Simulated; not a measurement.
# BiBr3: a relaxation, part 3 of 4

The task: find the equilibrium cell of BiBr3.

DFT PBE+D3(BJ), scalar-relativistic, plane waves, PAW. Earlier steps stand in the parts before.

### Step 4. Full relaxation

Input file input.yaml:

```yaml
crystal:
  lattice:
    - [3.5803911322, -6.1839814152, -0.0007044555]
    - [3.5803911322, 6.1839814152, -0.0007044555]
    - [-2.3905205615, 0.0, 6.4326137459]
  atoms:
    - { symbol: Bi, position: [0.8335615311, 0.1664384689, 0.0] }
    - { symbol: Bi, position: [0.1664384689, 0.8335615311, 0.0] }
    - { symbol: Br, position: [0.2453602922, 0.2453602922, 0.2613249691] }
    - { symbol: Br, position: [0.7546397078, 0.7546397078, 0.7386750309] }
    - { symbol: Br, position: [0.5859860834, 0.9249796934, 0.2569474651] }
    - { symbol: Br, position: [0.0750203066, 0.4140139166, 0.7430525349] }
    - { symbol: Br, position: [0.4140139166, 0.0750203066, 0.7430525349] }
    - { symbol: Br, position: [0.9249796934, 0.5859860834, 0.2569474651] }
basis:
  ecutwfc: 420
kpoints:
  mp_grid: { grid: [4, 4, 4] }
hamiltonian:
  xc: pbe
  dispersion: d3bj
scf:
  occupations: { method: gaussian, width: 0.02 }
output:
  forces: true
  stress: true
  eigenvalues: true
relax:
  adjacent_minimum: "off"
  f_tol: 0.005
  max_steps: 80
  cell: { stress_tol: 0.05 }
```

Command:

```console
$ dft run input.yaml --threads 2 --pin off --max-ram 5120MiB --backend cpu --events-out ev --progress --plain --runs-dir out
```

Output:

```text
Warning: RAYON_NUM_THREADS=2 ignored (pool sized by the plan → 2); use --threads N
Engine: dft, aarch64-unknown-linux-gnu
Pseudopotentials: kind: paw
Pseudopotential: Bi, paw, valence charge 15, recommended cutoff 420 eV (normal), Bi.paw
Pseudopotential: Br, paw, valence charge 7, recommended cutoff 420 eV (normal), Br.paw
Functional definition: PBE
  parameter kappa = 0.804
  parameter beta = 0.06672455060314922
  exchange = pbe_x(kappa = kappa, mu = beta*pi^2/3)
  correlation = pbe_c(beta = beta)
Crystal: 8 atoms, lattice volume = 284.829 Å³
Basis set: ecut = 420 eV, 5561 PW (Γ), exchange–correlation on 96×96×96 points (8 copies of the dense FFT grid, shifted against one another)
Bands: 44, of which v1, the nominal top of the filled ones, is band 36 counted from 1 (35 counted from 0)
Symmetry: 4 space group operations
Space group: C2/m (ITA 12), of the structure as read, at distance tolerance 6.6e-5 Å
k-points: 24 of 64
Non-local potential: Bi, projectors of the file, l = 0: 2, l = 1: 2, l = 2: 2, l = 3: 2
Non-local potential: Br, projectors of the file, l = 0: 2, l = 1: 2, l = 2: 2
PAW form: soft (Blöchl's): semilocal exchange-correlation on the pseudo side does not see the compensation charge
PAW one-centre angular grid: Bi, 590 points (default); XC on 64 Gauss nodes
PAW one-centre angular grid: Br, 110 points (default); XC on 64 Gauss nodes
Initial density: superposition of atomic densities (neutral atoms: chi_scale 0, normalization atom), corrected by the library's trained network
Initial wavefunctions: pseudopotential atomic-orbital guess
Functional: x = pbe(κ = 0.804, μ = 0.2195149727645171), c = pbe(β = 0.06672455060314922)
SCF iter   1: F=—  HF=-41500.183730 eV  |F-HF|=—  |Δ(HF+E_count)|=         —  Δρ=8.08e-4  dr2=3.21e-3  ethr=1.77e-3  ⟨swp⟩=12.7  Hψ=5766  notcnv=0
preconditioner: auto → Resta (q_TF=auto, 2.169 Å⁻¹)  ε∞=3.8  [insulator: Δε(μ)=2.695 eV  Ē_g=9.565 eV  σ=0.020 eV  W_gap=1.00  n_scr=48 (ndim 8)  ℏωp=15.9 eV  f_vac=0.067  D(μ)=0.00/eV (n_scr^D=0)  ε∞_Penn≈3.8]
SCF iter   2: F=—  HF=-41500.186118 eV  |F-HF|=—  |Δ(HF+E_count)|=   2.39e-3  Δρ=4.35e-4  dr2=3.88e-4  ethr=4.46e-6  ⟨swp⟩=3.1  Hψ=2344  notcnv=0  defer=47
SCF iter   3: F=—  HF=-41500.186320 eV  |F-HF|=—  |Δ(HF+E_count)|=   2.02e-4  Δρ=2.47e-4  dr2=9.74e-5  ethr=5.38e-7  ⟨swp⟩=2.7  Hψ=1853  notcnv=0  defer=47
SCF iter   4: F=—  HF=-41500.186658 eV  |F-HF|=—  |Δ(HF+E_count)|=   3.37e-4  Δρ=3.85e-5  dr2=5.07e-6  ethr=1.35e-7  ⟨swp⟩=2.0  Hψ=1872  notcnv=0  defer=47
SCF iter   5: F=—  HF=-41500.186660 eV  |F-HF|=—  |Δ(HF+E_count)|=   2.77e-6  Δρ=1.23e-5  dr2=9.03e-7  ethr=7.04e-9  ⟨swp⟩=3.0  Hψ=2213  notcnv=0  defer=47
SCF iter   6: F=-41500.186661 eV  HF=-41500.186661 eV  |F-HF|=2.95e-8  |Δ(HF+E_count)|=   5.62e-7  Δρ=3.75e-6  dr2=5.47e-8  ethr=1.39e-10  ⟨swp⟩=11.4  Hψ=5177  notcnv=0
SCF 1 converged in 6 iterations: F = -41500.186661 eV  dr2 = 5.47e-8
relax step   1: F+E_penalty+E_count = -41500.18666094 eV  Δ(F+E_penalty+E_count) = +0.000e0 eV  max|allowed force component| = 2.245e-2 eV/Å  Δτ_max = 0.0000 Å  P = +0.023 GPa  Ω = 284.829 Å³  (6 SCF iters, dr2 threshold 1.00e-7 eV, accepted)
Crystal: 8 atoms, lattice volume = 285.329 Å³
Initial density: handed on by an earlier stage of this run
Initial wavefunctions: those handed on with the density
iter 1 solved again at ethr=2.57e-7 eV; its pass at ethr=3.10e-3 eV (dr2=1.85e-4 eV) is discarded
SCF iter   1: F=—  HF=-41500.186786 eV  |F-HF|=—  |Δ(HF+E_count)|=         —  Δρ=2.39e-4  dr2=1.63e-4  ethr=2.57e-7  ⟨swp⟩=3.1  Hψ=6082  notcnv=0
preconditioner: auto → Resta (q_TF=auto, 2.169 Å⁻¹)  ε∞=3.7  [insulator: Δε(μ)=2.694 eV  Ē_g=9.561 eV  σ=0.020 eV  W_gap=1.00  n_scr=48 (ndim 8)  ℏωp=15.9 eV  f_vac=0.069  D(μ)=0.00/eV (n_scr^D=0)  ε∞_Penn≈3.7]
SCF iter   2: F=—  HF=-41500.186753 eV  |F-HF|=—  |Δ(HF+E_count)|=   3.38e-5  Δρ=1.22e-4  dr2=3.71e-5  ethr=2.26e-7  ⟨swp⟩=2.0  Hψ=1545  notcnv=0
SCF iter   3: F=—  HF=-41500.186770 eV  |F-HF|=—  |Δ(HF+E_count)|=   1.73e-5  Δρ=2.55e-5  dr2=2.68e-6  ethr=5.15e-8  ⟨swp⟩=2.5  Hψ=1696  notcnv=0
SCF iter   4: F=—  HF=-41500.186875 eV  |F-HF|=—  |Δ(HF+E_count)|=   1.05e-4  Δρ=6.41e-6  dr2=1.75e-7  ethr=3.72e-9  ⟨swp⟩=2.9  Hψ=1964  notcnv=0
SCF iter   5: F=-41500.186875 eV  HF=-41500.186875 eV  |F-HF|=1.14e-8  |Δ(HF+E_count)|=   1.16e-7  Δρ=1.84e-6  dr2=1.56e-8  ethr=4.37e-11  ⟨swp⟩=7.4  Hψ=4773  notcnv=0
SCF 2 converged in 5 iterations: F = -41500.186875 eV  dr2 = 1.56e-8
relax step   2: F+E_penalty+E_count = -41500.18687485 eV  Δ(F+E_penalty+E_count) = -2.139e-4 eV  max|allowed force component| = 6.224e-3 eV/Å  Δτ_max = 0.0081 Å  P = +0.000 GPa  Ω = 285.329 Å³  energy of the carried Pulay correction = -5.058e-5 eV  (5 SCF iters, dr2 threshold 3.15e-8 eV, accepted)
Crystal: 8 atoms, lattice volume = 285.295 Å³
iter 1 solved again at ethr=9.26e-8 eV; its pass at ethr=3.10e-3 eV (dr2=6.67e-5 eV) is discarded
SCF iter   1: F=—  HF=-41500.186834 eV  |F-HF|=—  |Δ(HF+E_count)|=         —  Δρ=1.56e-4  dr2=4.92e-5  ethr=9.26e-8  ⟨swp⟩=3.0  Hψ=6015  notcnv=0
preconditioner: auto → Resta (q_TF=auto, 2.169 Å⁻¹)  ε∞=3.8  [insulator: Δε(μ)=2.689 eV  Ē_g=9.559 eV  σ=0.020 eV  W_gap=1.00  n_scr=48 (ndim 8)  ℏωp=15.9 eV  f_vac=0.069  D(μ)=0.00/eV (n_scr^D=0)  ε∞_Penn≈3.8]
SCF iter   2: F=—  HF=-41500.186848 eV  |F-HF|=—  |Δ(HF+E_count)|=   1.35e-5  Δρ=8.06e-5  dr2=1.27e-5  ethr=6.84e-8  ⟨swp⟩=2.1  Hψ=1597  notcnv=0
SCF iter   3: F=—  HF=-41500.186860 eV  |F-HF|=—  |Δ(HF+E_count)|=   1.29e-5  Δρ=1.25e-5  dr2=6.14e-7  ethr=1.77e-8  ⟨swp⟩=2.1  Hψ=1554  notcnv=0
SCF iter   4: F=—  HF=-41500.186970 eV  |F-HF|=—  |Δ(HF+E_count)|=   1.10e-4  Δρ=3.67e-6  dr2=5.53e-8  ethr=8.53e-10  ⟨swp⟩=2.6  Hψ=1729  notcnv=0
SCF iter   5: F=—  HF=-41500.186970 eV  |F-HF|=—  |Δ(HF+E_count)|=   3.44e-8  Δρ=9.29e-7  dr2=4.32e-9  ethr=7.69e-11  ⟨swp⟩=2.0  Hψ=1561  notcnv=0
SCF iter   6: F=-41500.186970 eV  HF=-41500.186970 eV  |F-HF|=4.37e-10  |Δ(HF+E_count)|=   6.49e-9  Δρ=2.47e-7  dr2=3.21e-10  ethr=3.36e-12  ⟨swp⟩=6.2  Hψ=4207  notcnv=0
SCF 3 converged in 6 iterations: F = -41500.186970 eV  dr2 = 3.21e-10
relax step   3: F+E_penalty+E_count = -41500.18697033 eV  Δ(F+E_penalty+E_count) = -9.547e-5 eV  max|allowed force component| = 5.688e-3 eV/Å  Δτ_max = 0.0081 Å  P = -0.013 GPa  Ω = 285.295 Å³  energy of the carried Pulay correction = -4.717e-5 eV  (6 SCF iters, dr2 threshold 2.42e-9 eV, accepted)
Crystal: 8 atoms, lattice volume = 285.268 Å³
Basis set: ecut = 420 eV, 5557 PW (Γ), exchange–correlation on 96×96×96 points (8 copies of the dense FFT grid, shifted against one another)
iter 1 solved again at ethr=1.16e-7 eV; its pass at ethr=3.10e-3 eV (dr2=8.34e-5 eV) is discarded
SCF iter   1: F=—  HF=-41500.186868 eV  |F-HF|=—  |Δ(HF+E_count)|=         —  Δρ=1.43e-4  dr2=5.21e-5  ethr=1.16e-7  ⟨swp⟩=3.1  Hψ=6076  notcnv=0
preconditioner: auto → Resta (q_TF=auto, 2.169 Å⁻¹)  ε∞=3.7  [insulator: Δε(μ)=2.688 eV  Ē_g=9.560 eV  σ=0.020 eV  W_gap=1.00  n_scr=48 (ndim 8)  ℏωp=15.9 eV  f_vac=0.069  D(μ)=0.00/eV (n_scr^D=0)  ε∞_Penn≈3.7]
SCF iter   2: F=—  HF=-41500.186878 eV  |F-HF|=—  |Δ(HF+E_count)|=   1.06e-5  Δρ=7.03e-5  dr2=1.01e-5  ethr=7.24e-8  ⟨swp⟩=2.0  Hψ=1916  notcnv=0
SCF iter   3: F=—  HF=-41500.186883 eV  |F-HF|=—  |Δ(HF+E_count)|=   5.25e-6  Δρ=1.77e-5  dr2=9.80e-7  ethr=1.40e-8  ⟨swp⟩=2.0  Hψ=1919  notcnv=0
SCF iter   4: F=—  HF=-41500.187007 eV  |F-HF|=—  |Δ(HF+E_count)|=   1.23e-4  Δρ=3.08e-6  dr2=3.90e-8  ethr=1.36e-9  ⟨swp⟩=2.9  Hψ=1793  notcnv=0
SCF iter   5: F=—  HF=-41500.187007 eV  |F-HF|=—  |Δ(HF+E_count)|=   3.10e-8  Δρ=1.00e-6  dr2=5.55e-9  ethr=5.42e-11  ⟨swp⟩=2.0  Hψ=1571  notcnv=0
SCF iter   6: F=-41500.187007 eV  HF=-41500.187007 eV  |F-HF|=5.60e-10  |Δ(HF+E_count)|=   3.78e-9  Δρ=2.76e-7  dr2=4.46e-10  ethr=2.81e-12  ⟨swp⟩=6.4  Hψ=4547  notcnv=0
SCF 4 converged in 6 iterations: F = -41500.187007 eV  dr2 = 4.46e-10
relax step   4: F+E_penalty+E_count = -41500.18700677 eV  Δ(F+E_penalty+E_count) = -3.645e-5 eV  max|allowed force component| = 4.858e-3 eV/Å  Δτ_max = 0.0041 Å  P = -0.003 GPa  Ω = 285.268 Å³  energy of the carried Pulay correction = -4.438e-5 eV  (6 SCF iters, dr2 threshold 2.02e-9 eV, accepted)
Initial wavefunctions: pseudopotential atomic-orbital guess (no wavefunctions were taken with the density)
iter 1 solved again at ethr=1.15e-6 eV; its pass at ethr=3.10e-3 eV (dr2=8.25e-4 eV) is discarded
SCF iter   1: F=—  HF=-41500.186869 eV  |F-HF|=—  |Δ(HF+E_count)|=         —  Δρ=1.48e-5  dr2=3.16e-8  ethr=1.15e-6  ⟨swp⟩=3.5  Hψ=8729  notcnv=0
eigensolver tolerance schedule: the retry pair's looser diagonalisation over-reported the residual by 26094.06 of it (diagonalisation noise at an unbounded share of the residual, at the tolerance the schedule requests for it); recorded, not acted on — ethr = c·dr2/N_el stays at c = 1.0e-1
preconditioner: auto → Resta (q_TF=auto, 2.169 Å⁻¹)  ε∞=3.7  [insulator: Δε(μ)=2.689 eV  Ē_g=9.560 eV  σ=0.020 eV  W_gap=1.00  n_scr=48 (ndim 8)  ℏωp=15.9 eV  f_vac=0.069  D(μ)=0.00/eV (n_scr^D=0)  ε∞_Penn≈3.7]
SCF iter   2: F=—  HF=-41500.187039 eV  |F-HF|=—  |Δ(HF+E_count)|=   1.70e-4  Δρ=7.47e-6  dr2=9.68e-9  ethr=4.39e-11  ⟨swp⟩=3.8  Hψ=3117  notcnv=0
SCF iter   3: F=—  HF=-41500.187044 eV  |F-HF|=—  |Δ(HF+E_count)|=   5.20e-6  Δρ=4.59e-6  dr2=2.90e-9  ethr=1.34e-11  ⟨swp⟩=2.9  Hψ=2068  notcnv=0
SCF iter   4: F=—  HF=-41500.187048 eV  |F-HF|=—  |Δ(HF+E_count)|=   3.25e-6  Δρ=2.49e-7  dr2=1.33e-10  ethr=4.03e-12  ⟨swp⟩=2.0  Hψ=1920  notcnv=0
SCF iter   5: F=-41500.187048 eV  HF=-41500.187048 eV  |F-HF|=0.00e0  |Δ(HF+E_count)|=  2.91e-11  Δρ=7.35e-8  dr2=1.48e-11  ethr=1.00e-12  ⟨swp⟩=6.0  Hψ=4186  notcnv=0
SCF 5 converged in 5 iterations: F = -41500.187048 eV  dr2 = 1.48e-11
relax step   5: F+E_penalty+E_count = -41500.18704767 eV  Δ(F+E_penalty+E_count) = -4.090e-5 eV  max|allowed force component| = 4.867e-3 eV/Å  Δτ_max = 0.0000 Å  P = -0.003 GPa  Ω = 285.268 Å³  stress off target by 8.27e-3 GPa  SCF on the basis re-selected at this cell (its energy is not comparable with the rows above)  (5 SCF iters)
basis re-selected at this cell: Δ(F+E_penalty+E_count) = -4.090e-5 eV, ΔP = -0.000 GPa vs the last step (what re-selecting the basis moved, of the pressure what is left beyond the Pulay correction that the steps carried, after the strain that the cell walked since its last selection, with what the two solves' SCF thresholds leave and, on support functions, any second-order correction that the steps lacked; it is no measure of the basis error at this ecutwfc). This SCF's stress stands 8.27e-3 GPa from its target on what of the cell is left free (relax.cell.stress_tol is 5.00e-2 GPa) and its largest allowed force component is 4.87e-3 eV/Å (relax.f_tol is 5.00e-3 eV/Å): within both
SCF converged after 5 iterations
Free energy (F): -41500.187048 eV
Harris-Foulkes:  -41500.187048 eV  (|F-HF|=0.00e0)
Internal energy: -41500.187048 eV  (E = F + TS)
E sigma→0 (E₀):  -41500.187048 eV
Fermi energy:    4.020028 eV
--- Per-component energies (eV) ---
  E_band       = -509.457026
  E_kinetic    = 1397.345857
  E_local      = -5790.786585  (includes V_loc(G=0)·N_el)
  E_nonlocal   = 1547.644373
  E_hartree    = 1942.450702
  E_xc         = -1887.936609
  E_vxc        = -907.061310  (∫ρ·V_xc dr)
  E_paw        = -34805.413925  (= ΣΔE_a)
  E_vpaw       = -641.499991  (= ΣTr[D̂ρ^β])
  E_aug_tail   = -0.000872  (compensation charges beyond the density's cutoff)
  E_ewald      = -3901.499901
  E_disp       = -1.990088  (pairwise vdW)
  E_smearing   = -0.000000  (= −TS)
  E_closure    = -0.000000  (closes the sum)
  Σ components = -41500.187048   (vs F -41500.187048, Δ=0.00e0)
--- Forces (eV/Å), atoms counted from 1 ---
  atom   1  Bi     0.00000000     0.00486705     0.00000000
  atom   2  Bi     0.00000000    -0.00486705    -0.00000000
  atom   3  Br     0.00114765    -0.00000000     0.00196038
  atom   4  Br    -0.00114765     0.00000000    -0.00196038
  atom   5  Br    -0.00072438     0.00192222    -0.00136279
  atom   6  Br     0.00072438     0.00192222     0.00136279
  atom   7  Br     0.00072438    -0.00192222     0.00136279
  atom   8  Br    -0.00072438    -0.00192222    -0.00136279
  max |Σ_I F_I| component: 0.00e0 eV/Å
--- Stress (GPa, compression-positive) ---
        0.002802       0.000000       0.007074
        0.000000      -0.008274       0.000000
        0.007074       0.000000      -0.003652
  P = ⅓ Tr σ = -0.0030 GPa (-0.030 kbar)
--- Band table (eV; the first three rows and the last of 24) ---
  k-point 0: bands = ["-19.6552", "-19.6551", "-19.6479", "-19.6478", "-19.6348", "-19.6311", "-19.6310", "-19.6271", "-19.6269", "-19.6243", "-11.5588", "-10.6939", "-10.6593", "-10.6475", "-10.5514", "-10.5454", "-7.2594", "-6.4469", "-0.8143", "-0.7779", "-0.4876", "0.0285", "0.1365", "0.5789", "0.8390", "1.2552", "1.3745", "1.4702", "1.5310", "1.9222", "1.9814", "2.0623", "2.0959", "2.1173", "2.3204", "2.4823", "5.5466", "6.1137", "6.2544", "6.4907", "6.7391", "7.3309", "9.1193", "10.8970"]
  k-point 1: bands = ["-19.6552", "-19.6551", "-19.6479", "-19.6478", "-19.6348", "-19.6311", "-19.6310", "-19.6271", "-19.6269", "-19.6242", "-11.5044", "-10.7751", "-10.6577", "-10.6511", "-10.5532", "-10.5414", "-7.2592", "-6.3967", "-0.7539", "-0.7361", "-0.6552", "0.0668", "0.1210", "0.4533", "0.9846", "1.2932", "1.3420", "1.5181", "1.5667", "1.7942", "1.9703", "1.9878", "2.0526", "2.1439", "2.4614", "2.5333", "5.4459", "6.1433", "6.1568", "6.6444", "6.6495", "7.3154", "9.5416", "10.8818"]
  k-point 2: bands = ["-19.6552", "-19.6551", "-19.6479", "-19.6478", "-19.6348", "-19.6311", "-19.6310", "-19.6270", "-19.6269", "-19.6242", "-11.4359", "-10.8696", "-10.6559", "-10.6546", "-10.5551", "-10.5377", "-7.2589", "-6.3469", "-0.8503", "-0.7154", "-0.5536", "-0.0300", "0.1529", "0.3554", "1.2000", "1.2425", "1.3982", "1.4604", "1.5635", "1.6552", "1.9068", "1.9848", "2.1096", "2.1626", "2.4630", "2.6756", "5.3644", "6.0969", "6.2722", "6.4331", "6.7290", "7.3363", "9.9986", "11.0312"]
  k-point 23: bands = ["-19.6619", "-19.6592", "-19.6431", "-19.6415", "-19.6359", "-19.6349", "-19.6325", "-19.6254", "-19.6235", "-19.6230", "-11.1918", "-10.9602", "-10.7383", "-10.6972", "-10.6390", "-10.5767", "-6.9292", "-6.6152", "-0.7931", "-0.3211", "-0.2252", "-0.0471", "0.0892", "0.6959", "0.9438", "1.0475", "1.2425", "1.2604", "1.5824", "1.7305", "1.8429", "1.9638", "1.9863", "1.9909", "2.3017", "2.3498", "5.8090", "6.1686", "6.6230", "6.6731", "6.8244", "6.9504", "10.0745", "10.1819"]
--- Relaxed structure (4 steps of the walk, 4 accepted, 1 SCFs on fresh bases) ---
  F+E_penalty+E_count = -41500.18704767 eV   max|allowed force component| = 4.867e-3 eV/Å   (the final SCF, on the basis selected at the relaxed cell)
  cell:  # Å, volume = 285.2679 Å³
    - [3.5765670206834512, -6.197787144105311, 0.006647112579703048]
    - [3.5765670206834512, 6.197787144105311, 0.00664711257970305]
    - [-2.374759800905473, -5.445475974900316e-19, 6.430161321542859]
  atoms:
    - { symbol: Bi, position: [0.8336076035624699, 0.16639239643753015, 0.0] }
    - { symbol: Bi, position: [0.16639239643753015, 0.8336076035624699, 0.0] }
    - { symbol: Br, position: [0.24328518361068485, 0.24328518361068485, 0.262153211737908] }
    - { symbol: Br, position: [0.7567148163893151, 0.7567148163893151, 0.7378467882620919] }
    - { symbol: Br, position: [0.5840093793262654, 0.9228896778926355, 0.256262300849402] }
    - { symbol: Br, position: [0.07711032210736429, 0.4159906206737345, 0.7437376991505981] }
    - { symbol: Br, position: [0.4159906206737345, 0.07711032210736429, 0.7437376991505981] }
    - { symbol: Br, position: [0.9228896778926355, 0.5840093793262654, 0.256262300849402] }
```

It took 60 s on 2 threads of Arm Neoverse V1, shared host; peak memory 0.64 GiB.

Step by step:

| step | energy from step 1 (eV/cell) | largest force component (eV/Å) | pressure (GPa) | volume (Å³) |
| --- | --- | --- | --- | --- |
| 1 | 0.0000 | 0.0224 | 0.02 | 284.83 |
| 2 | -0.0002 | 0.0062 | 0.00 | 285.33 |
| 3 | -0.0003 | 0.0057 | -0.01 | 285.30 |
| 4 | -0.0003 | 0.0049 | 0.00 | 285.27 |
| 5 | -0.0004 | 0.0049 | 0.00 | 285.27 |

Step 1 is the start. Step 5 repeats the geometry before it on a plane-wave basis chosen anew for that cell, so its energy need not be comparable with the rows above.

Lengths and angles in the start's conventional setting:

|  | before | after | change |
| --- | --- | --- | --- |
| a (Å) | 7.161 | 7.153 | -0.1 % |
| b (Å) | 12.368 | 12.396 | +0.2 % |
| c (Å) | 6.862 | 6.855 | -0.1 % |
| β (°) | 110.40 | 110.16 | -0.2 % |
| volume (Å³/atom) | 35.60 | 35.66 | +0.2 % |
| shortest distance (Å) | 2.885 | 2.884 | 0.0 % |
| space group (0.01 Å) | C2/m | C2/m | same |

Forces and stress were held to the start's 4 operations: a distortion of lower symmetry was not tested.

(Part 3 of 4 ends here.)
